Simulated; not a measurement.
# CuNi: the cost of one run

Computed with an electronic-structure code (DFT PBE, scalar-relativistic, plane waves, PAW, unless a step's input says otherwise).

1 further run of the same task is left out (it didn't finish).

## (1) The structure to begin with

It takes space group R-3m (No. 166, trigonal). The conventional cell has a = 2.513 Å, b = 2.513 Å, c = 12.410 Å, α = 90.00°, β = 90.00°, γ = 120.00°. Cu (site symmetry -3m) is surrounded by 6 Cu at 2.51 Å and 6 Ni at 2.53 Å. Ni (site symmetry -3m) has 6 Ni at 2.51 Å and 6 Cu at 2.53 Å as nearest neighbours.

As a file:

```cif
data_structure
_symmetry_space_group_name_H-M 'R-3m:H'
_symmetry_Int_Tables_number 166
_cell_length_a 2.5131
_cell_length_b 2.5131
_cell_length_c 12.4095
_cell_angle_alpha 90.000
_cell_angle_beta 90.000
_cell_angle_gamma 120.000
_cell_volume 67.87
loop_
_atom_site_label
_atom_site_type_symbol
_atom_site_symmetry_multiplicity
_atom_site_Wyckoff_symbol
_atom_site_fract_x
_atom_site_fract_y
_atom_site_fract_z
_atom_site_occupancy
Cu1 Cu 3 a 0.00000 0.00000 0.00000 1
Ni1 Ni 3 b 0.66667 0.33333 0.83333 1
```

At a tolerance of 0.05 Å it has space group R-3m (No. 166); it has 11.31 Å³/atom, an uncorrected energy of +0.02 eV/atom over the elements.

## (2) Electronic structure at the relaxed geometry

input.yaml reads:

```yaml
crystal:
  lattice:
    - [1.2565533128, 0.7254713934, 4.1365150493]
    - [-1.2565533128, 0.7254713934, 4.1365150493]
    - [0.0, -1.4509427868, 4.1365150493]
  atoms:
    - { symbol: Cu, position: [0.0, 0.0, 0.0] }
    - { symbol: Ni, position: [0.5, 0.5, 0.5] }
basis:
  ecutwfc: 420
kpoints:
  mp_grid: { grid: [24, 24, 24] }
  band_path:
    path:
      - [[0.0, 0.0, 0.0], [0.5, 0.5, 0.5], [0.81282737, 0.18717263, 0.5]]
      - [[0.5, -0.18717263, 0.18717263], [0.5, 0.0, 0.0], [0.0, 0.0, 0.0], [0.34358631, -0.34358631, 0.0]]
      - [[0.65641369, 0.0, 0.34358631], [0.5, 0.0, 0.5], [0.0, 0.0, 0.0]]
    npoints: 14
hamiltonian:
  xc: pbe
scf:
  occupations: { method: gaussian, width: 0.1 }
  n_extra_bands: 6
output:
  forces: true
  stress: true
  eigenvalues: true
  populations: true
  dos: { projected: true, de: 0.02, nscf_kmesh: { grid: [29, 29, 29] } }
  bader: true
```

Started as:

```bash
dft run input.yaml --threads 1 --pin off --max-ram 2560MiB --backend cpu --events-out ev --progress --plain --runs-dir out
```

**Question.** How long does this run take on 1 thread of Intel Xeon at 2.50GHz (Skylake/Cascade Lake), shared host, and how much memory does it need?

About 4.1 min, with a peak of 1.1 GiB.
